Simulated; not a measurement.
# AlGeF (triplet): one geometry, many settings at distance Al2–Ge3 = 2.605 Å

Aim: run AlGeF (triplet) at one geometry under a spread of methods and options, and see what each costs and gives.

Method: the settings change from run to run; program: unnamed code, Gaussian basis.

36 further runs of the same task are left out: 11 for a known fault of the program, 18 that didn't finish, 7 set aside as unsound or not needed.

**1. The geometry**

The geometry derives from a PBE0/def2-TZVP stationary point (not a proven minimum). One bond is set to the value named and the two fragments are kept rigid. No spin-orbit coupling is included. The filled d shell of Ge may be among the frozen orbitals whatever the setting's name suggests; the logs give the count.

3 atoms, charge 0, spin multiplicity 3.

Atoms are counted from 1 here; the program's logs count them from 0.

Bond lengths: F1–Al2 1.648 Å, Al2–Ge3 2.605 Å. Angles: F1–Al2–Ge3 180.0°.

Coordinates:

```xyz
3
AlFGe
F     0.0000    0.0000   -1.9671
Al    0.0000    0.0000   -0.3189
Ge    0.0000    0.0000    2.2861
```

**2. MP2 on UHF/cc-pVDZ**

in.yaml

```yaml
crystal:
  periodic: [false, false, false]
  atoms:
    - {symbol: F, position_ang: [0.000000, 0.000000, -1.967133]}
    - {symbol: Al, position_ang: [0.000000, 0.000000, -0.318933]}
    - {symbol: Ge, position_ang: [0.000000, 0.000000, 2.286067]}
basis:
  gaussian: {orbitals: cc-pVDZ}
magnetization: {spin_polarized: true, initial_magnetization: 2}
correlation: {method: mp2, electrons: outside_noble_gas}
output: {forces: true}
```

The run is started by

```console
> dft run in.yaml --threads 1 --pin off --events-out ev --progress --plain --max-ram 2393MiB
```

The program printed:

```text
Functional definition: HF
  name "HF"
  cite "Fock, Z. Phys. 61, 126 (1930) doi:10.1007/BF01340294"
  parent pbe
  exchange = exact_x
  correlation = 0
640 factors; integrals over basis functions are off by at most 7.7e-4 eV
mean field evaluation 1: about -65760.8337 eV, gradient 2.0e1 eV
mean field evaluation 2: about -65760.8378 eV, gradient 2.0e1 eV
mean field evaluation 4: about -65762.6699 eV, gradient 1.7e0 eV
mean field evaluation 8: about -65762.7164 eV, gradient 1.1e-1 eV
mean field evaluation 16: about -65762.7164 eV, gradient 9.9e-2 eV
mean field -65762.71664358 eV, -2416.7352610812 hartree, gradient 2.8e-6 eV, S^2 2.014622; 2 other end points of the search recorded, 0 dependent functions left out
20 core orbitals not correlated: weight in the atoms' cores, before any rotation towards them, 1.000 or more for the frozen orbitals, at most 0.000 for the correlated occupied ones
reference -65762.71664358 eV, -2416.7352610812 hartree; 8, 6 occupied and 31, 33 virtual orbitals, 640 factors
second order -7.91389833 eV of doubles, -0.00000000 eV of singles
the calculation of the forces begins
Total energy: -65770.63054191 eV, -2417.0260914806 hartree
Atom 0 at     0.000000     0.000000    -1.967133 Å, force    -0.000000     0.000000    -1.538900 eV/Å
Atom 1 at     0.000000     0.000000    -0.318933 Å, force     0.000000    -0.000000     2.325796 eV/Å
Atom 2 at     0.000000     0.000000     2.286067 Å, force    -0.000000     0.000000    -0.786896 eV/Å
Dipole moment:     0.000000    -0.000000    -0.089600 e Å
```

It took 2.7 s on 1 thread of Intel Xeon Platinum 8488C, shared host.

From the report: ⟨S²⟩ of the determinant 2.015 (pure triplet: 2.00).

**3. HF/6-31G**

in.yaml: that of step 2 with these lines changed.

```diff
@@ -7,5 +7,6 @@
 basis:
-  gaussian: {orbitals: cc-pVDZ}
+  gaussian: {orbitals: 6-31G}
 magnetization: {spin_polarized: true, initial_magnetization: 2}
-correlation: {method: mp2, electrons: outside_noble_gas}
-output: {forces: true}
+hamiltonian: {xc: hf}
+accuracy: high
+output: {orbitals: {seedname: orbitals}}
```

The command is unchanged.

The program printed:

```text
Functional definition: HF
  name "HF"
  cite "Fock, Z. Phys. 61, 126 (1930) doi:10.1007/BF01340294"
  parent pbe
  exchange = exact_x
  correlation = 0
838 factors; integrals over basis functions are off by at most 4.2e-9 eV
mean field evaluation 1: about -65751.0095 eV, gradient 2.0e1 eV
mean field evaluation 2: about -65751.0957 eV, gradient 2.0e1 eV
mean field evaluation 4: about -65752.8415 eV, gradient 1.5e0 eV
mean field evaluation 8: about -65752.8941 eV, gradient 3.1e-1 eV
mean field evaluation 16: about -65752.8972 eV, gradient 2.9e-8 eV
mean field evaluation 32: about -65751.6978 eV, gradient 3.7e0 eV
mean field -65752.89720619 eV, -2416.3744034132 hartree, gradient 3.0e-8 eV, S^2 2.007907; 0 other end points of the search recorded, 0 dependent functions left out
reference -65752.89720619 eV, -2416.3744034132 hartree; 28, 26 occupied and 23, 25 virtual orbitals, 838 factors
Total energy: -65752.89720619 eV, -2416.3744034132 hartree
```

It took 2.6 s on 1 thread of Intel Xeon Platinum 8488C, shared host.

From the report: ⟨S²⟩ of the determinant 2.008 (pure triplet: 2.00).

**4. HF/cc-pVDZ**

in.yaml: that of step 3 with these lines changed.

```diff
@@ -7,3 +7,3 @@
 basis:
-  gaussian: {orbitals: 6-31G}
+  gaussian: {orbitals: cc-pVDZ}
 magnetization: {spin_polarized: true, initial_magnetization: 2}
@@ -11,2 +11,3 @@
 accuracy: high
-output: {orbitals: {seedname: orbitals}}
+scf: {lower_state_search: off}
+output: {forces: true, orbitals: {seedname: orbitals}}
```

The command is unchanged.

The program printed, cut to the lines that bear on the results:

```text
Functional definition: HF
  name "HF"
  cite "Fock, Z. Phys. 61, 126 (1930) doi:10.1007/BF01340294"
  parent pbe
[...]
1108 factors; integrals over basis functions are off by at most 4.4e-9 eV
[...]
mean field -65762.71679151 eV, -2416.7352665174 hartree, gradient 1.6e-8 eV, S^2 2.014623; 0 other end points of the search recorded, 0 dependent functions left out
[...]
reference -65762.71679151 eV, -2416.7352665174 hartree; 28, 26 occupied and 31, 33 virtual orbitals, 1108 factors
Total energy: -65762.71679151 eV, -2416.7352665174 hartree
Atom 0 at     0.000000     0.000000    -1.967133 Å, force     0.000000    -0.000000    -0.873008 eV/Å
Atom 1 at     0.000000     0.000000    -0.318933 Å, force    -0.000000     0.000000     1.345938 eV/Å
Atom 2 at     0.000000     0.000000     2.286067 Å, force    -0.000000     0.000000    -0.472930 eV/Å
Dipole moment:     0.000000    -0.000000    -0.121563 e Å
Checks for a lower state left out: stability, starts, cluster_reference, orbital_swaps, neighbouring_geometries, increment
```

It took 3.6 s on 1 thread of Intel Xeon Platinum 8488C, shared host.

From the report: ⟨S²⟩ of the determinant 2.015 (pure triplet: 2.00).

**5. HF/cc-pVDZ**

in.yaml

```yaml
crystal:
  periodic: [false, false, false]
  atoms:
    - {symbol: F, position_ang: [0.000000, 0.000000, -1.967133]}
    - {symbol: Al, position_ang: [0.000000, 0.000000, -0.318933]}
    - {symbol: Ge, position_ang: [0.000000, 0.000000, 2.286067]}
basis:
  gaussian: {orbitals: cc-pVDZ, point_charges: [{charge: 0.50, position_ang: [3.621, 0.888, 0.554]}]}
magnetization: {spin_polarized: false, initial_magnetization: 2}
hamiltonian: {xc: hf}
output: {orbitals: {seedname: orbitals}}
```

Launched as before.

The program printed:

```text
Functional definition: HF
  name "HF"
  cite "Fock, Z. Phys. 61, 126 (1930) doi:10.1007/BF01340294"
  parent pbe
  exchange = exact_x
  correlation = 0
640 factors; integrals over basis functions are off by at most 7.7e-4 eV
mean field evaluation 1: about -65760.6635 eV, gradient 2.9e1 eV
mean field evaluation 2: about -65760.6678 eV, gradient 2.9e1 eV
mean field evaluation 4: about -65762.5723 eV, gradient 1.4e0 eV
mean field evaluation 8: about -65762.5855 eV, gradient 5.8e-4 eV
mean field -65762.58549237 eV, -2416.7304413632 hartree, gradient 2.2e-5 eV, S^2 2.000000; 0 other end points of the search recorded, 0 dependent functions left out
reference -65762.58549237 eV, -2416.7304413632 hartree; 28, 26 occupied and 31, 33 virtual orbitals, 640 factors
Total energy: -65762.58549237 eV, -2416.7304413632 hartree
```

It took 1.1 s on 1 thread of Intel Xeon Platinum 8488C, shared host.

**6. HF/cc-pVDZ**

in.yaml

```yaml
crystal:
  periodic: [false, false, false]
  atoms:
    - {symbol: F, position_ang: [0.000000, 0.000000, -1.967133]}
    - {symbol: Al, position_ang: [0.000000, 0.000000, -0.318933]}
    - {symbol: Ge, position_ang: [0.000000, 0.000000, 2.286067]}
basis:
  gaussian: {orbitals: cc-pVDZ}
magnetization: {spin_polarized: true, initial_magnetization: 2}
hamiltonian: {xc: hf}
output: {forces: true, orbitals: {seedname: orbitals}}
```

The command is unchanged.

The program printed, cut to the lines that bear on the results:

```text
Functional definition: HF
  name "HF"
  cite "Fock, Z. Phys. 61, 126 (1930) doi:10.1007/BF01340294"
  parent pbe
[...]
640 factors; integrals over basis functions are off by at most 7.7e-4 eV
[...]
mean field -65762.71664358 eV, -2416.7352610812 hartree, gradient 1.5e-5 eV, S^2 2.014623; 0 other end points of the search recorded, 0 dependent functions left out
[...]
reference -65762.71664358 eV, -2416.7352610812 hartree; 28, 26 occupied and 31, 33 virtual orbitals, 640 factors
Total energy: -65762.71664358 eV, -2416.7352610812 hartree
Atom 0 at     0.000000     0.000000    -1.967133 Å, force    -0.000000     0.000000    -0.873387 eV/Å
Atom 1 at     0.000000     0.000000    -0.318933 Å, force    -0.000000     0.000000     1.346312 eV/Å
Atom 2 at     0.000000     0.000000     2.286067 Å, force     0.000000    -0.000000    -0.472925 eV/Å
Dipole moment:     0.000000    -0.000000    -0.121574 e Å
```

Wall time 3 s (1 thread of Intel Xeon Platinum 8488C, shared host).

From the report: ⟨S²⟩ of the determinant 2.015 (pure triplet: 2.00).

**7. NEVPT2(2,6)/6-31G**

in.yaml

```yaml
crystal:
  periodic: [false, false, false]
  atoms:
    - {symbol: F, position_ang: [0.000000, 0.000000, -1.967133]}
    - {symbol: Al, position_ang: [0.000000, 0.000000, -0.318933]}
    - {symbol: Ge, position_ang: [0.000000, 0.000000, 2.286067]}
basis:
  gaussian: {orbitals: 6-31G, point_charges: [{charge: 0.50, position_ang: [3.814, -0.939, -0.930]}]}
magnetization: {spin_polarized: false, initial_magnetization: 2}
correlation: {method: sc_nevpt2, electrons: outside_noble_gas, active_space: {window: {electrons: 2, orbitals: 6}}}
```

Launched as before.

The program printed:

```text
Functional definition: HF
  name "HF"
  cite "Fock, Z. Phys. 61, 126 (1930) doi:10.1007/BF01340294"
  parent pbe
  exchange = exact_x
  correlation = 0
468 factors; integrals over basis functions are off by at most 3.8e-4 eV
mean field evaluation 1: about -65750.7499 eV, gradient 2.9e1 eV
mean field evaluation 2: about -65750.7757 eV, gradient 2.9e1 eV
mean field evaluation 4: about -65752.7172 eV, gradient 1.4e0 eV
mean field evaluation 8: about -65752.7338 eV, gradient 1.3e-1 eV
mean field -65752.73398626 eV, -2416.3684051911 hartree, gradient 5.2e-6 eV, S^2 2.000000; 0 other end points of the search recorded, 0 dependent functions left out
reference -65752.73398626 eV, -2416.3684051911 hartree; 28, 26 occupied and 23, 25 virtual orbitals, 468 factors
state -65752.81528260 eV, -2416.3713927766 hartree
state -65752.81528260 eV, -2416.3713927766 hartree; corrected -65757.72582099 eV, -2416.5518517341 hartree
Total energy: -65757.72582099 eV, -2416.5518517341 hartree
```

Wall time 7.5 s (1 thread of Intel Xeon Platinum 8488C, shared host).

From the report: 36 determinants; active occupations 0.99, 0.99, 0.01, 0.01, 0.00, 0.00.

**8. MP2 on ROHF/STO-3G**

in.yaml

```yaml
crystal:
  periodic: [false, false, false]
  atoms:
    - {symbol: F, position_ang: [0.000000, 0.000000, -1.967133]}
    - {symbol: Al, position_ang: [0.000000, 0.000000, -0.318933]}
    - {symbol: Ge, position_ang: [0.000000, 0.000000, 2.286067]}
basis:
  gaussian: {orbitals: STO-3G}
magnetization: {spin_polarized: false, initial_magnetization: 2}
correlation: {method: mp2, electrons: valence}
scf: {lower_state_search: off}
output: {forces: true}
```

Same command.

The program printed, cut to the lines that bear on the results:

```text
Functional definition: HF
  name "HF"
  cite "Fock, Z. Phys. 61, 126 (1930) doi:10.1007/BF01340294"
  parent pbe
[...]
336 factors; integrals over basis functions are off by at most 5.6e-5 eV
[...]
mean field -65000.48208846 eV, -2388.7236578418 hartree, gradient 1.3e-6 eV, S^2 2.000000; 0 other end points of the search recorded, 0 dependent functions left out
15 core orbitals not correlated: weight in the atoms' cores, before any rotation towards them, 1.000 or more for the frozen orbitals, at most 0.000 for the correlated occupied ones
reference -65000.48208846 eV, -2388.7236578418 hartree; 13, 11 occupied and 4, 6 virtual orbitals, 336 factors
second order -1.48785983 eV of doubles, -0.01802139 eV of singles
[...]
Total energy: -65001.98796968 eV, -2388.7789979557 hartree
Atom 0 at     0.000000     0.000000    -1.967133 Å, force     0.000000     0.000000     1.420044 eV/Å
Atom 1 at     0.000000     0.000000    -0.318933 Å, force    -0.000000    -0.000000     0.019256 eV/Å
Atom 2 at     0.000000     0.000000     2.286067 Å, force    -0.000000     0.000000    -1.439300 eV/Å
Dipole moment:    -0.000000     0.000000    -0.689762 e Å
Checks for a lower state left out: starts, cluster_reference, orbital_swaps, neighbouring_geometries, increment
```

Wall time 0.54 s (1 thread of Intel Xeon Platinum 8488C, shared host).

**9. CASSCF(4,5)/cc-pVDZ**

in.yaml: that of step 8 with these lines changed.

```diff
@@ -7,6 +7,5 @@
 basis:
-  gaussian: {orbitals: STO-3G}
+  gaussian: {orbitals: cc-pVDZ}
 magnetization: {spin_polarized: false, initial_magnetization: 2}
-correlation: {method: mp2, electrons: valence}
-scf: {lower_state_search: off}
-output: {forces: true}
+correlation: {active_space: {window: {electrons: 4, orbitals: 5}}}
+accuracy: high
```

The command is unchanged.

The program printed:

```text
Functional definition: HF
  name "HF"
  cite "Fock, Z. Phys. 61, 126 (1930) doi:10.1007/BF01340294"
  parent pbe
  exchange = exact_x
  correlation = 0
1108 factors; integrals over basis functions are off by at most 4.4e-9 eV
mean field evaluation 1: about -65760.7046 eV, gradient 2.9e1 eV
mean field evaluation 2: about -65760.7348 eV, gradient 2.9e1 eV
mean field evaluation 4: about -65762.5979 eV, gradient 1.4e0 eV
mean field evaluation 8: about -65762.6161 eV, gradient 1.3e-1 eV
mean field -65762.61626827 eV, -2416.7315723565 hartree, gradient 3.6e-8 eV, S^2 2.000000; 0 other end points of the search recorded, 0 dependent functions left out
reference -65762.61626827 eV, -2416.7315723565 hartree; 28, 26 occupied and 31, 33 virtual orbitals, 1108 factors
state -65763.19660791 eV, -2416.7528994452 hartree
Total energy: -65763.19660791 eV, -2416.7528994452 hartree
```

It took 8 s on 1 thread of Intel Xeon Platinum 8488C, shared host.

From the report: 100 determinants; active occupations 1.94, 1.00, 0.99, 0.04, 0.04.

**10. CISD/def2-SVP**

in.yaml: that of step 9 with these lines changed.

```diff
@@ -7,5 +7,4 @@
 basis:
-  gaussian: {orbitals: cc-pVDZ}
+  gaussian: {orbitals: def2-SVP}
 magnetization: {spin_polarized: false, initial_magnetization: 2}
-correlation: {active_space: {window: {electrons: 4, orbitals: 5}}}
-accuracy: high
+correlation: {active_space: {ras: {orbitals: [6, 2, 36], electrons: 14, max_holes: 2, max_particles: 2}, fixed_orbitals: true}}
```

Launched as before.

The program printed:

```text
Functional definition: HF
  name "HF"
  cite "Fock, Z. Phys. 61, 126 (1930) doi:10.1007/BF01340294"
  parent pbe
  exchange = exact_x
  correlation = 0
601 factors; integrals over basis functions are off by at most 7.7e-4 eV
mean field evaluation 1: about -65749.9166 eV, gradient 2.9e1 eV
mean field evaluation 2: about -65749.9712 eV, gradient 2.9e1 eV
mean field evaluation 4: about -65751.7912 eV, gradient 1.4e0 eV
mean field evaluation 8: about -65751.8145 eV, gradient 9.6e-2 eV
mean field evaluation 16: about -65751.8146 eV, gradient 2.3e-6 eV
mean field -65751.81463560 eV, -2416.3346196777 hartree, gradient 2.3e-6 eV, S^2 2.000000; 0 other end points of the search recorded, 0 dependent functions left out
reference -65751.81463560 eV, -2416.3346196777 hartree; 28, 26 occupied and 36, 38 virtual orbitals, 601 factors
state -65759.59952236 eV, -2416.6207089891 hartree
Total energy: -65759.59952236 eV, -2416.6207089891 hartree
```

Wall time 12 s (1 thread of Intel Xeon Platinum 8488C, shared host).

From the report: 102,528 determinants.

**11. All runs side by side**

Where basis and cores are those of an earlier UCCSDT(Q)/cc-pVDZ run (-65771.5399 eV), and the state is the same kind, the miss against it is given.

| level | correlated | functions | energy (eV) | from UCCSDT(Q) (meV) | time |
| --- | --- | --- | --- | --- | --- |
| MP2 on UHF/cc-pVDZ | outside noble gas | 59 | -65770.6305 | 909.4 | 2.7 s |
| HF/6-31G |  | 51 | -65752.8972 |  | 2.6 s |
| HF/cc-pVDZ |  | 59 | -65762.7168 | 8823.1 | 3.6 s |
| HF/cc-pVDZ (beside a point charge) |  | 59 | -65762.5855 |  | 1.1 s |
| HF/cc-pVDZ |  | 59 | -65762.7166 | 8823.3 | 3 s |
| NEVPT2(2,6)/6-31G (beside a point charge) | outside noble gas | 51 | -65757.7258 |  | 7.5 s |
| MP2 on ROHF/STO-3G | valence | 32 | -65001.9880 |  | 0.54 s |
| CASSCF(4,5)/cc-pVDZ |  | 59 | -65763.1966 | 8343.3 | 8 s |
| CISD/def2-SVP | outside noble gas | 64 | -65759.5995 |  | 12 s |

**12. Summary of results**

| quantity | value |
| --- | --- |
| runs | 9 |
| quickest | MP2 on ROHF/STO-3G, 0.54 s |
| slowest | CISD/def2-SVP, 12 s |

**Reading.** Total energies in different bases, with other cores or another treatment of relativity can't be set against each other. CISD/def2-SVP took 22 times as long as MP2 on ROHF/STO-3G; the jobs differ in more than the method. Hartree-Fock, CASSCF and CASCI lack dynamic correlation by design.
